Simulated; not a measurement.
# C₇H₁₄: a spread of methods and bases, part 2 of 2

Gaussian basis; the settings change from run to run. Earlier steps stand in the parts before.

## 7. MP2/6-31G*

Set apart from the defaults: atoms shaken by 0.08 Å, correlated electrons set to all.

Input file in.yaml:

```yaml
crystal:
  periodic: [false, false, false]
  atoms:
    - {symbol: C, position_ang: [1.422953, -0.209623, -1.467079]}
    - {symbol: C, position_ang: [0.938604, -0.092748, -0.013465]}
    - {symbol: C, position_ang: [0.425596, -1.438707, 0.532433]}
    - {symbol: C, position_ang: [-1.270764, -1.127813, 0.078750]}
    - {symbol: C, position_ang: [-1.624244, 0.275857, 0.734025]}
    - {symbol: C, position_ang: [-0.746684, 1.482611, 0.186594]}
    - {symbol: C, position_ang: [0.594407, 1.118672, 0.507539]}
    - {symbol: H, position_ang: [0.460260, -0.126450, -2.066707]}
    - {symbol: H, position_ang: [1.723911, -1.174346, -1.666839]}
    - {symbol: H, position_ang: [2.009677, 0.511377, -1.848796]}
    - {symbol: H, position_ang: [2.322014, -0.134058, 0.528427]}
    - {symbol: H, position_ang: [0.643380, -2.368440, 0.324439]}
    - {symbol: H, position_ang: [0.470190, -1.310607, 1.656650]}
    - {symbol: H, position_ang: [-1.356812, -1.185627, -0.788625]}
    - {symbol: H, position_ang: [-1.650817, -1.830118, 0.797003]}
    - {symbol: H, position_ang: [-2.702118, 0.405564, 0.396428]}
    - {symbol: H, position_ang: [-1.696598, 0.248589, 1.736195]}
    - {symbol: H, position_ang: [-0.897565, 1.343612, -0.943782]}
    - {symbol: H, position_ang: [-1.136670, 2.265076, 0.672669]}
    - {symbol: H, position_ang: [1.202941, 1.886163, 0.222249]}
    - {symbol: H, position_ang: [0.575668, 1.292057, 1.544463]}
basis:
  gaussian: {orbitals: "6-31G*"}
hamiltonian: {xc: {name: HF}}
correlation: {method: mp2, electrons: all}
output: {forces: true}
```

Launch:

```console
$ dft run in.yaml --threads 2 --pin off --events-out ev --progress --plain --max-ram 32768MiB --backend cpu
```

Standard output, cut to the lines that bear on the results:

```text
Functional definition: HF
  name "HF"
  cite "Fock, Z. Phys. 61, 126 (1930) doi:10.1007/BF01340294"
  parent pbe
[...]
1456 factors; integrals over basis functions are off by at most 8.9e-4 eV
[...]
mean field -7427.82437660 eV, -272.9675110798 hartree, gradient 1.3e-6 eV, S^2 0.000000; 0 other end points of the search recorded, 0 dependent functions left out
reference -7427.82437660 eV, -272.9675110798 hartree; 28, 28 occupied and 105, 105 virtual orbitals, 1456 factors
second order -26.24700282 eV of doubles, -0.00000000 eV of singles
[...]
Total energy: -7454.07137942 eV, -273.9320706426 hartree
Atom 0 at     1.422953    -0.209623    -1.467079 Å, force    -6.687494    -0.273932     0.702389 eV/Å
Atom 1 at     0.938604    -0.092748    -0.013465 Å, force    10.992942    -7.559747    -0.196744 eV/Å
[...]
Atom 11 at     0.643380    -2.368440     0.324439 Å, force     2.147480    -4.752062    -2.208881 eV/Å
Atom 12 at     0.470190    -1.310607     1.656650 Å, force    -0.398810    -0.402279    -1.036097 eV/Å
Atom 13 at    -1.356812    -1.185627    -0.788625 Å, force    -1.967103    -1.353978   -14.544054 eV/Å
Atom 14 at    -1.650817    -1.830118     0.797003 Å, force    -1.410287    -0.935647    -0.783780 eV/Å
Atom 15 at    -2.702118     0.405564     0.396428 Å, force     0.951579     0.341331     0.349903 eV/Å
Atom 16 at    -1.696598     0.248589     1.736195 Å, force     0.371533    -0.331003     4.023093 eV/Å
Atom 17 at    -0.897565     1.343612    -0.943782 Å, force    -0.188431     1.437428     1.383683 eV/Å
Atom 18 at    -1.136670     2.265076     0.672669 Å, force    -1.274153     3.984877     1.060305 eV/Å
Atom 19 at     1.202941     1.886163     0.222249 Å, force     2.392295     2.038974    -1.424319 eV/Å
Atom 20 at     0.575668     1.292057     1.544463 Å, force     0.773312    -0.970199     2.197971 eV/Å
Dipole moment:    -0.092424     0.002703     0.017194 e Å
```

Run time: 11 s. Hardware: 2 threads of AMD EPYC 7R13, shared host; peak memory 0.5 GiB.

Largest force 19.254 eV/Å, dipole 0.45 D.

## 8. BLYP/x2c-TZVPPall

Set apart from the defaults: charge -1, multiplicity 2, density fitting with cc-pVTZ-jkfit, D3(BJ) dispersion, relativity set to none.

Input file in.yaml:

```yaml
crystal:
  periodic: [false, false, false]
  atoms:
    - {symbol: C, position_ang: [1.400473, -0.218756, -1.480618]}
    - {symbol: C, position_ang: [1.202430, -0.159415, 0.028883]}
    - {symbol: C, position_ang: [0.311262, -1.293656, 0.539871]}
    - {symbol: C, position_ang: [-1.152561, -1.110975, 0.158425]}
    - {symbol: C, position_ang: [-1.679581, 0.237358, 0.630420]}
    - {symbol: C, position_ang: [-0.821056, 1.379417, 0.103959]}
    - {symbol: C, position_ang: [0.641740, 1.189203, 0.485647]}
    - {symbol: H, position_ang: [0.461922, -0.106196, -2.027841]}
    - {symbol: H, position_ang: [1.839521, -1.174816, -1.778030]}
    - {symbol: H, position_ang: [2.071880, 0.576062, -1.816396]}
    - {symbol: H, position_ang: [2.190463, -0.280882, 0.488741]}
    - {symbol: H, position_ang: [0.683831, -2.254551, 0.169825]}
    - {symbol: H, position_ang: [0.385235, -1.331484, 1.633724]}
    - {symbol: H, position_ang: [-1.267670, -1.184869, -0.929159]}
    - {symbol: H, position_ang: [-1.750721, -1.922461, 0.583652]}
    - {symbol: H, position_ang: [-2.721260, 0.369283, 0.322725]}
    - {symbol: H, position_ang: [-1.672809, 0.260466, 1.727957]}
    - {symbol: H, position_ang: [-0.918994, 1.434008, -0.986444]}
    - {symbol: H, position_ang: [-1.183812, 2.336572, 0.490463]}
    - {symbol: H, position_ang: [1.250500, 2.002473, 0.076914]}
    - {symbol: H, position_ang: [0.729206, 1.253229, 1.577283]}
basis:
  gaussian: {orbitals: x2c-TZVPPall, fitting: {mean_field: cc-pVTZ-jkfit}}
total_charge: -1
magnetization: {spin_polarized: true, initial_magnetization: 1}
hamiltonian: {xc: {name: BLYP}, dispersion: d3bj, pseudopotentials: {relativity: none}}
output: {forces: true}
```

Launch:

```console
$ dft run in.yaml --threads 2 --pin off --events-out ev --progress --plain --max-ram 32768MiB --backend cuda --devices 0, --max-vram 18GiB
```

Standard output, cut to the lines that bear on the results:

```text
Functional definition: BLYP
  name "BLYP"
  cite "Becke, Phys. Rev. A 38, 3098 (1988) doi:10.1103/PhysRevA.38.3098"
  cite "Lee, Yang & Parr, Phys. Rev. B 37, 785 (1988) doi:10.1103/PhysRevB.37.785"
[...]
973 factors; integrals over basis functions are off by at most 6.9e-1 eV
[...]
mean field -7483.99788406 eV, -275.0318494031 hartree, gradient 1.4e-5 eV, S^2 0.750335; 5 other end points of the search recorded, 0 dependent functions left out
[...]
reference -7483.99839521 eV, -275.0318681876 hartree; 29, 28 occupied and 384, 385 virtual orbitals, 973 factors
WARN: the results are in doubt because the basis set is contracted for relativity, which is off
Total energy: -7485.10442785 eV, -275.0725141374 hartree
Atom 0 at     1.400473    -0.218756    -1.480618 Å, force    -0.113921     0.011120    -0.184810 eV/Å
Atom 1 at     1.202430    -0.159415     0.028883 Å, force    -0.271478     0.038176     0.094174 eV/Å
[...]
Atom 12 at     0.385235    -1.331484     1.633724 Å, force     0.033965    -0.056989     0.311618 eV/Å
Atom 13 at    -1.267670    -1.184869    -0.929159 Å, force    -0.060500    -0.081118    -0.123798 eV/Å
Atom 14 at    -1.750721    -1.922461     0.583652 Å, force    -0.337315    -0.432324     0.271371 eV/Å
Atom 15 at    -2.721260     0.369283     0.322725 Å, force    -0.547597     0.068921    -0.182051 eV/Å
Atom 16 at    -1.672809     0.260466     1.727957 Å, force    -0.061656     0.012320     0.188824 eV/Å
Atom 17 at    -0.918994     1.434008    -0.986444 Å, force    -0.037899     0.088751    -0.127497 eV/Å
Atom 18 at    -1.183812     2.336572     0.490463 Å, force    -0.211009     0.516715     0.250585 eV/Å
Atom 19 at     1.250500     2.002473     0.076914 Å, force     0.302464     0.368870    -0.181611 eV/Å
Atom 20 at     0.729206     1.253229     1.577283 Å, force     0.049474     0.059453     0.309089 eV/Å
Dipole moment:    -0.149055     0.018941    -0.040426 e Å
In doubt: the basis set is contracted for relativity, which is off
```

Run time: 16 s. Hardware: 1 × H100 (card shared with other runs) with 2 threads of AMD EPYC 7R13, shared host; peak host memory 0.92 GiB.

Largest force 0.612 eV/Å, ⟨S²⟩ 0.750. The log holds a warning on this run.

## 9. wB97X/cc-pVDZ

This run has multiplicity 3.

in.yaml: that of step 8 with these lines changed.

```diff
@@ -25,6 +25,5 @@
 basis:
-  gaussian: {orbitals: x2c-TZVPPall, fitting: {mean_field: cc-pVTZ-jkfit}}
-total_charge: -1
-magnetization: {spin_polarized: true, initial_magnetization: 1}
-hamiltonian: {xc: {name: BLYP}, dispersion: d3bj, pseudopotentials: {relativity: none}}
+  gaussian: {orbitals: cc-pVDZ}
+magnetization: {spin_polarized: true, initial_magnetization: 2}
+hamiltonian: {xc: {name: wB97X}}
 output: {forces: true}
```

Launch:

```console
$ dft run in.yaml --threads 2 --pin off --events-out ev --progress --plain --max-ram 32768MiB --backend cpu
```

Standard output, cut to the lines that bear on the results:

```text
Functional definition: wB97X
  name "wB97X"
  cite "Chai & Head-Gordon, J. Chem. Phys. 128, 084106 (2008) doi:10.1063/1.2834918"
  cite "Becke, J. Chem. Phys. 107, 8554 (1997) doi:10.1063/1.475007"
[...]
  # The coefficients of nought are those of the uniform gas.
[...]
      + exact_x_lr(omega)
[...]
      + integral(e_c_pw_opposite_spin*poly(b97_u_opposite, 1, cos1, cos2, cos3, cos4))
1519 factors; integrals over basis functions are off by at most 1.2e-3 eV
552 factors; integrals over basis functions are off by at most 3.4e-6 eV
[...]
mean field -7477.38592220 eV, -274.7888642867 hartree, gradient 2.3e-7 eV, S^2 2.004755; 6 other end points of the search recorded, 0 dependent functions left out
[...]
reference -7477.38589969 eV, -274.7888634592 hartree; 29, 27 occupied and 139, 141 virtual orbitals, 1519 factors
Total energy: -7477.38589969 eV, -274.7888634592 hartree
[...]
Atom 11 at     0.683831    -2.254551     0.169825 Å, force     0.067407    -0.493484    -0.254677 eV/Å
Atom 12 at     0.385235    -1.331484     1.633724 Å, force     0.060257     0.065452     0.743149 eV/Å
Atom 13 at    -1.267670    -1.184869    -0.929159 Å, force     0.111463    -0.063177    -0.253367 eV/Å
Atom 14 at    -1.750721    -1.922461     0.583652 Å, force     0.028890    -0.478138     0.388833 eV/Å
Atom 15 at    -2.721260     0.369283     0.322725 Å, force    -0.424912     0.050402    -0.279108 eV/Å
Atom 16 at    -1.672809     0.260466     1.727957 Å, force    -0.045572     0.011420     0.243948 eV/Å
Atom 17 at    -0.918994     1.434008    -0.986444 Å, force     0.122499     0.020903    -0.255079 eV/Å
Atom 18 at    -1.183812     2.336572     0.490463 Å, force     0.155472     0.470406     0.368364 eV/Å
Atom 19 at     1.250500     2.002473     0.076914 Å, force     0.192702     0.447230    -0.275025 eV/Å
Atom 20 at     0.729206     1.253229     1.577283 Å, force     0.045361    -0.046854     0.745659 eV/Å
Dipole moment:    -0.863771     0.106887    -0.372127 e Å
```

It took 2.6 min on 2 threads of AMD EPYC 7R13, shared host; peak memory 1.1 GiB.

Largest force 10.197 eV/Å, dipole 4.55 D, ⟨S²⟩ 2.005.

## 10. PBEsol/STO-3G

Set apart from the defaults: coordinates scaled by 1.12, finite nuclei, D3(BJ) dispersion.

Input file in.yaml:

```yaml
crystal:
  periodic: [false, false, false]
  atoms:
    - {symbol: C, position_ang: [1.568530, -0.245007, -1.658292]}
    - {symbol: C, position_ang: [1.346721, -0.178545, 0.032349]}
    - {symbol: C, position_ang: [0.348613, -1.448895, 0.604655]}
    - {symbol: C, position_ang: [-1.290869, -1.244292, 0.177436]}
    - {symbol: C, position_ang: [-1.881130, 0.265840, 0.706070]}
    - {symbol: C, position_ang: [-0.919582, 1.544947, 0.116434]}
    - {symbol: C, position_ang: [0.718749, 1.331907, 0.543925]}
    - {symbol: H, position_ang: [0.517353, -0.118939, -2.271182]}
    - {symbol: H, position_ang: [2.060264, -1.315794, -1.991393]}
    - {symbol: H, position_ang: [2.320505, 0.645189, -2.034364]}
    - {symbol: H, position_ang: [2.453318, -0.314588, 0.547390]}
    - {symbol: H, position_ang: [0.765890, -2.525097, 0.190204]}
    - {symbol: H, position_ang: [0.431463, -1.491262, 1.829771]}
    - {symbol: H, position_ang: [-1.419790, -1.327053, -1.040658]}
    - {symbol: H, position_ang: [-1.960808, -2.153156, 0.653691]}
    - {symbol: H, position_ang: [-3.047811, 0.413597, 0.361452]}
    - {symbol: H, position_ang: [-1.873546, 0.291721, 1.935312]}
    - {symbol: H, position_ang: [-1.029273, 1.606089, -1.104817]}
    - {symbol: H, position_ang: [-1.325869, 2.616960, 0.549318]}
    - {symbol: H, position_ang: [1.400559, 2.242769, 0.086144]}
    - {symbol: H, position_ang: [0.816711, 1.403617, 1.766557]}
basis:
  gaussian: {orbitals: STO-3G, nuclear_model: gaussian}
hamiltonian: {xc: {name: PBEsol}, dispersion: d3bj}
output: {forces: true}
```

Launched as before.

Standard output, cut to the lines that bear on the results:

```text
Functional definition: PBEsol
  name "PBEsol"
  cite "Perdew et al., Phys. Rev. Lett. 100, 136406 (2008) doi:10.1103/PhysRevLett.100.136406"
  cite "Perdew, Burke & Ernzerhof, Phys. Rev. Lett. 77, 3865 (1996) doi:10.1103/PhysRevLett.77.3865"
  parent pbesol
[...]
700 factors; integrals over basis functions are off by at most 5.2e-5 eV
[...]
mean field -7351.13042115 eV, -270.1490602022 hartree, gradient 2.1e-5 eV, S^2 0.000000; 0 other end points of the search recorded, 0 dependent functions left out
[...]
reference -7351.13045313 eV, -270.1490613773 hartree; 28, 28 occupied and 21, 21 virtual orbitals, 700 factors
Total energy: -7351.32553032 eV, -270.1562303317 hartree
Atom 0 at     1.568530    -0.245007    -1.658292 Å, force    -0.002516    -0.010646    -0.500017 eV/Å
Atom 1 at     1.346721    -0.178545     0.032349 Å, force     0.088641    -0.011032     0.038199 eV/Å
[...]
Atom 11 at     0.765890    -2.525097     0.190204 Å, force    -1.171211     2.943905     0.956921 eV/Å
Atom 12 at     0.431463    -1.491262     1.829771 Å, force    -0.247514     0.248093    -3.328516 eV/Å
Atom 13 at    -1.419790    -1.327053    -1.040658 Å, force     0.470142     0.342360     3.295986 eV/Å
Atom 14 at    -1.960808    -2.153156     0.653691 Å, force     1.839124     2.498259    -1.102748 eV/Å
Atom 15 at    -3.047811     0.413597     0.361452 Å, force     3.186852    -0.407706     0.753343 eV/Å
Atom 16 at    -1.873546     0.291721     1.935312 Å, force     0.100963    -0.087134    -3.368142 eV/Å
Atom 17 at    -1.029273     1.606089    -1.104817 Å, force     0.382872    -0.311320     3.310353 eV/Å
Atom 18 at    -1.325869     2.616960     0.549318 Å, force     1.115668    -2.937225    -0.983727 eV/Å
Atom 19 at     1.400559     2.242769     0.086144 Å, force    -1.894807    -2.491398     1.075415 eV/Å
Atom 20 at     0.816711     1.403617     1.766557 Å, force    -0.322531    -0.317183    -3.316194 eV/Å
Dipole moment:     0.003223    -0.000298     0.006134 e Å
```

It took 2.3 s on 2 threads of AMD EPYC 7R13, shared host.

Largest force 3.388 eV/Å, dipole 0.03 D.

## 11. All runs side by side

```
                level  charge  multiplicity               geometry  functions  energy (eV)     time
r2SCAN50/x2c-TZVPPall      -1             2                relaxed        413    -7485.700     23 s
      PBE0-DH/pcseg-2       0             1                relaxed        406    -7482.110     18 s
       PBE/def2-mTZVP       0             1                 shaken        175    -7475.593    5.5 s
        BHLYP/cc-pVTZ       0             1  relaxed, point charge        406    -7485.975     12 s
   wB97X-V/def2-TZVPP       1             2                 shaken        413    -7473.702     37 s
           MP2/6-31G*       0             1                 shaken        133    -7454.071     11 s
    BLYP/x2c-TZVPPall      -1             2                relaxed        413    -7485.104     16 s
        wB97X/cc-pVDZ       0             3                relaxed        168    -7477.386  2.6 min
        PBEsol/STO-3G       0             1                 scaled         49    -7351.326    2.3 s
```

## 12. Summary of results

The summary covers parts 1 to 2.

| quantity | value |
| --- | --- |
| runs | 9 |
| quickest | PBEsol/STO-3G, 2.3 s |
| slowest | wB97X/cc-pVDZ, 2.6 min |

**Reading.** The runs differ in state or geometry as well as level, so their energies can't be set against each other. wB97X/cc-pVDZ took 68 times as long as PBEsol/STO-3G. The jobs differ in tasks and options as well as level. At the PBE0-D4/def2-TZVP geometry and in the same state, the sound runs without point charges leave forces up to 0.16 eV/Å (PBE0-DH/pcseg-2), against 19.3 eV/Å where the atoms were moved.
